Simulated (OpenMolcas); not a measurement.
# Pt⁴⁺ among point charges: CASSCF and CASPT2 levels and susceptibility, part 2 of 2

How does a field of 5 point charges split the states of Pt⁴⁺, and what χT follows?

OpenMolcas 26.06; ANO-RCC-VDZP, DKH2, active space 6 electrons in 5 orbitals (5d), orbitals: per spin and parity. Surroundings: 5 point charges of -1 e arranged as a square pyramid (C4v), 2.18 Å from the ion, with the axial distance 1.853 Å. Earlier steps stand in the parts before.

## Step 7: CASPT2: IPEA 0.25, imaginary shift 0.1 (closed shells correlated: 4f 5s 5p)

a.inp

```
>>> COPY JOB001 $Project.JobIph
&CASPT2
Multistate=5 1 2 3 4 5
NoMult
Frozen=23
IPEA=0.25
Imaginary=0.1
MaxIter=60
WThr=0.0 0.3 0.05
PrWF=0.5
NoMix
>>> COPY JOB002 $Project.JobIph
&CASPT2
Multistate=45 1 2 3 4 5 6 7 8 9 10 11 12 13 14 15 16 17 18 19 20 21 22
23 24 25 26 27 28 29 30 31 32 33 34 35 36 37 38 39 40 41 42 43 44 45
NoMult
Frozen=23
IPEA=0.25
Imaginary=0.1
MaxIter=60
WThr=0.0 0.3 0.05
PrWF=0.5
NoMix
>>> COPY JOB003 $Project.JobIph
&CASPT2
Multistate=50 1 2 3 4 5 6 7 8 9 10 11 12 13 14 15 16 17 18 19 20 21 22
23 24 25 26 27 28 29 30 31 32 33 34 35 36 37 38 39 40 41 42 43 44 45 46
47 48 49 50
NoMult
Frozen=23
IPEA=0.25
Imaginary=0.1
MaxIter=60
WThr=0.0 0.3 0.05
PrWF=0.5
NoMix
```

The log of the run:

```text
Orbital specifications:
      -----------------------

      Symmetry species                           1
                                                 a
      Frozen orbitals                           23
      Inactive orbitals                         11
      Active orbitals                            5
      Secondary orbitals                        20
      Deleted orbitals                           0
      Number of basis functions                 59
Type of calculation                        SS-CASPT2
      Fock operator                              state-specific
      IPEA shift                                 0.25
      Real shift                                 0.00
      Imaginary shift                            0.10
      The input orbitals will be transformed to quasi-canonical
Reference energy:      -18397.4064153755
      E2 (Non-variational):      -0.2645096289
      Shift correction:          -0.0001105036
      E2 (Variational):          -0.2646201325
      Total energy:          -18397.6710355080
      Residual norm:              0.0000001456
      Reference weight:           0.95334
      Contributions to the CASPT2 correlation energy
      Active & Virtual Only:         -0.0678140257
      One Inactive Excited:          -0.1117885824
      Two Inactive Excited:          -0.0849070208
Reference energy:      -18397.4064153755
      E2 (Non-variational):      -0.2645096289
      Shift correction:          -0.0001105036
      E2 (Variational):          -0.2646201325
      Total energy:          -18397.6710355080
      Residual norm:              0.0000001456
      Reference weight:           0.95334
      Contributions to the CASPT2 correlation energy
      Active & Virtual Only:         -0.0678140257
      One Inactive Excited:          -0.1117885824
      Two Inactive Excited:          -0.0849070208
::    CASPT2 Root  1     Total energy: -18397.67103551
::    CASPT2 Root  2     Total energy: -18397.67103551
::    CASPT2 Root  3     Total energy: -18397.66437770
::    CASPT2 Root  4     Total energy: -18397.66037342
::    CASPT2 Root  5     Total energy: -18397.64855977
Orbital specifications:
      -----------------------

      Symmetry species                           1
                                                 a
      Frozen orbitals                           23
      Inactive orbitals                         11
      Active orbitals                            5
      Secondary orbitals                        20
      Deleted orbitals                           0
      Number of basis functions                 59
Type of calculation                        SS-CASPT2
      Fock operator                              state-specific
      IPEA shift                                 0.25
      Real shift                                 0.00
      Imaginary shift                            0.10
      The input orbitals will be transformed to quasi-canonical
Reference energy:      -18397.3249716424
      E2 (Non-variational):      -0.2673844306
      Shift correction:          -0.0001030868
      E2 (Variational):          -0.2674875174
      Total energy:          -18397.5924591598
      Residual norm:              0.0000005936
      Reference weight:           0.95341
      Contributions to the CASPT2 correlation energy
      Active & Virtual Only:         -0.0680554879
      One Inactive Excited:          -0.1145317382
      Two Inactive Excited:          -0.0847972045
Reference energy:      -18397.3249716423
      E2 (Non-variational):      -0.2673844302
      Shift correction:          -0.0001030868
      E2 (Variational):          -0.2674875170
      Total energy:          -18397.5924591593
      Residual norm:              0.0000005936
      Reference weight:           0.95341
      Contributions to the CASPT2 correlation energy
      Active & Virtual Only:         -0.0680554869
      One Inactive Excited:          -0.1145317371
      Two Inactive Excited:          -0.0847972063
::    CASPT2 Root  1     Total energy: -18397.59245916
::    CASPT2 Root  2     Total energy: -18397.59245916
::    CASPT2 Root  3     Total energy: -18397.58858811
::    CASPT2 Root  4     Total energy: -18397.58762317
::    CASPT2 Root  5     Total energy: -18397.58445098
::    CASPT2 Root  6     Total energy: -18397.58445098
::    CASPT2 Root  7     Total energy: -18397.58220267
::    CASPT2 Root  8     Total energy: -18397.58220157
::    CASPT2 Root  9     Total energy: -18397.58220157
::    CASPT2 Root 10     Total energy: -18397.57749813
::    CASPT2 Root 11     Total energy: -18397.57617042
::    CASPT2 Root 12     Total energy: -18397.57774549
::    CASPT2 Root 13     Total energy: -18397.57774551
::    CASPT2 Root 14     Total energy: -18397.57441837
::    CASPT2 Root 15     Total energy: -18397.57558676
::    CASPT2 Root 16     Total energy: -18397.56960048
::    CASPT2 Root 17     Total energy: -18397.56960048
::    CASPT2 Root 18     Total energy: -18397.56936403
::    CASPT2 Root 19     Total energy: -18397.56936403
::    CASPT2 Root 20     Total energy: -18397.56910109
::    CASPT2 Root 21     Total energy: -18397.56618953
::    CASPT2 Root 22     Total energy: -18397.56618953
::    CASPT2 Root 23     Total energy: -18397.56484864
::    CASPT2 Root 24     Total energy: -18397.56121262
::    CASPT2 Root 25     Total energy: -18397.56105518
::    CASPT2 Root 26     Total energy: -18397.55623197
::    CASPT2 Root 27     Total energy: -18397.55408195
::    CASPT2 Root 28     Total energy: -18397.55122116
::    CASPT2 Root 29     Total energy: -18397.54983767
::    CASPT2 Root 30     Total energy: -18397.54983767
Orbital specifications:
      -----------------------

      Symmetry species                           1
                                                 a
      Frozen orbitals                           23
      Inactive orbitals                         11
      Active orbitals                            5
      Secondary orbitals                        20
      Deleted orbitals                           0
      Number of basis functions                 59
Type of calculation                        SS-CASPT2
      Fock operator                              state-specific
      IPEA shift                                 0.25
      Real shift                                 0.00
      Imaginary shift                            0.10
      The input orbitals will be transformed to quasi-canonical
Reference energy:      -18397.2903002664
      E2 (Non-variational):      -0.2663880694
      Shift correction:          -0.0001005133
      E2 (Variational):          -0.2664885827
      Total energy:          -18397.5567888490
      Residual norm:              0.0000002626
      Reference weight:           0.95408
      Contributions to the CASPT2 correlation energy
      Active & Virtual Only:         -0.0683735805
      One Inactive Excited:          -0.1126722209
      Two Inactive Excited:          -0.0853422679
Reference energy:      -18397.2827279227
      E2 (Non-variational):      -0.2686856745
      Shift correction:          -0.0001067383
      E2 (Variational):          -0.2687924128
      Total energy:          -18397.5515203355
      Residual norm:              0.0000004794
      Reference weight:           0.95291
      Contributions to the CASPT2 correlation energy
      Active & Virtual Only:         -0.0680974302
      One Inactive Excited:          -0.1166439756
      Two Inactive Excited:          -0.0839442687
::    CASPT2 Root  1     Total energy: -18397.55678885
::    CASPT2 Root  2     Total energy: -18397.55152034
::    CASPT2 Root  3     Total energy: -18397.55152034
::    CASPT2 Root  4     Total energy: -18397.54948629
::    CASPT2 Root  5     Total energy: -18397.54380614
::    CASPT2 Root  6     Total energy: -18397.54380613
::    CASPT2 Root  7     Total energy: -18397.54211646
::    CASPT2 Root  8     Total energy: -18397.54175369
::    CASPT2 Root  9     Total energy: -18397.53817961
::    CASPT2 Root 10     Total energy: -18397.53713227
::    CASPT2 Root 11     Total energy: -18397.53489936
::    CASPT2 Root 12     Total energy: -18397.53320338
::    CASPT2 Root 13     Total energy: -18397.53514608
::    CASPT2 Root 14     Total energy: -18397.53514609
::    CASPT2 Root 15     Total energy: -18397.53269784
::    CASPT2 Root 16     Total energy: -18397.52728629
::    CASPT2 Root 17     Total energy: -18397.52728630
::    CASPT2 Root 18     Total energy: -18397.52543748
::    CASPT2 Root 19     Total energy: -18397.52502599
::    CASPT2 Root 20     Total energy: -18397.52472137
::    CASPT2 Root 21     Total energy: -18397.52341545
::    CASPT2 Root 22     Total energy: -18397.52341547
::    CASPT2 Root 23     Total energy: -18397.52098034
::    CASPT2 Root 24     Total energy: -18397.51558231
::    CASPT2 Root 25     Total energy: -18397.51468039
::    CASPT2 Root 26     Total energy: -18397.51468040
::    CASPT2 Root 27     Total energy: -18397.50624830
::    CASPT2 Root 28     Total energy: -18397.49989086
::    CASPT2 Root 29     Total energy: -18397.48964731
::    CASPT2 Root 30     Total energy: -18397.48964732
```

This run took 23 s in all on 1 thread of Arm Neoverse V1, shared host.

SS-CASPT2: lowest energy less the reference's lowest, -0.2646 hartree; reference weights 0.944 to 0.954.

States without spin-orbit coupling:

```csv
state,degeneracy,E (cm-1),free-ion L (%)
quintet,2,0,D (100)
quintet,1,1461,D (100)
quintet,1,2340,D (100)
quintet,1,4933,D (100)
triplet,2,17246,H (76)
triplet,1,18095,H (73)
triplet,1,18307,H (75)
triplet,2,19003,H (89)
triplet,1,19497,H (71)
triplet,2,19497,H (64)
triplet,2,20475,P (56)
triplet,1,20529,H (81)
triplet,1,20820,H (98)
triplet,1,20949,P (67)
triplet,1,21205,G (42)
triplet,2,22262,G (34)
triplet,2,22314,F (52)
triplet,1,22372,F (82)
triplet,2,23011,F (48)
triplet,1,23305,F (57)
triplet,1,24103,F (47)
triplet,1,24138,G (99)
singlet,1,25074,I (57)
triplet,1,25196,G (66)
```

With spin-orbit coupling:

```
E (cm-1)  Degeneracy  2S+1               g
       0           1     5                
      10           1     5                
      30           2     5  0.00 0.00 2.61
      72           1     5                
     470           2     5  0.00 0.00 8.69
    1560           1     5                
    1640           1     5                
    6570           2     5  0.00 0.00 3.82
    6620           1     5                
    7640           1     5                
    7860           1     5                
    8260           1     5                
    8410           2     5  0.00 0.00 4.00
    9330           1     5                
   10110           2     5  0.00 0.00 1.33
   11090           1     5                
   12620           2     5  0.00 0.00 1.86
   13070           1     5                
   13970           1     5                
   16930           1     3                
   17620           2     3  0.00 0.00 1.01
   17860           1     3                
   18530           1     3                
   18770           1     3
```

Powder χT (cm³ K/mol): 0.47 at 2 K, 1.17 at 5 K, 2.23 at 10 K, 3.47 at 20 K, 4.36 at 50 K, 4.59 at 100 K, 4.69 at 150 K, 4.77 at 200 K, 4.82 at 250 K, 4.86 at 300 K.

## Step 8: The methods side by side

A. CASSCF
B. SS-CASPT2, IPEA 0.25, imaginary shift 0.1 (closed shells correlated: 4f 5s 5p)

```csv
method,ground state,first state of that spin (cm-1),first gap with spin-orbit (cm-1),χT at 300 K
A,quintet,quintet 1375,38.2,4.93
B,quintet,quintet 1461,9.7,4.86
```

## Step 9: What came out

What follows sums up all 2 parts.

```
                                            quantity                                                                           value
                                              method  SS-CASPT2, IPEA 0.25, imaginary shift 0.1 (closed shells correlated: 4f 5s 5p)
                              spin-free ground state                                             quintet, 2-fold in its orbital part
first state of the same spin within the active space                                                            quintet at 1460 cm⁻¹
                                        lowest level                                                                          1-fold
                                          next level                                                                        9.7 cm⁻¹
                                         χT at 300 K                                                                  4.86 cm³ K/mol
                           effective moment at 300 K                                                                         6.23 μB
```

Cost by method:

```csv
method,time of its own steps,time with the reference
A. CASSCF,28 s,28 s
"B. SS-CASPT2, IPEA 0.25, imaginary shift 0.1, +4f 5s 5p",23 s,51 s
```

Times are of one thread on a shared host.

The spin-free ground state (quintet) comes to 100 % from free-ion D terms and keeps the highest spin of the shell. χT at 300 K is 4.86, against 3.01 cm³ K/mol for the spin alone, so orbital moment adds to it. An active space of the d shell alone favours high spin; real ions in strong fields can be low spin. The field of point charges can differ much from that of real complexes. With metal d orbitals alone active, the gaps between spin states are rough; where two lie within a few thousand cm-1, their order is open. This is an electrostatic model: the charges have no orbitals.
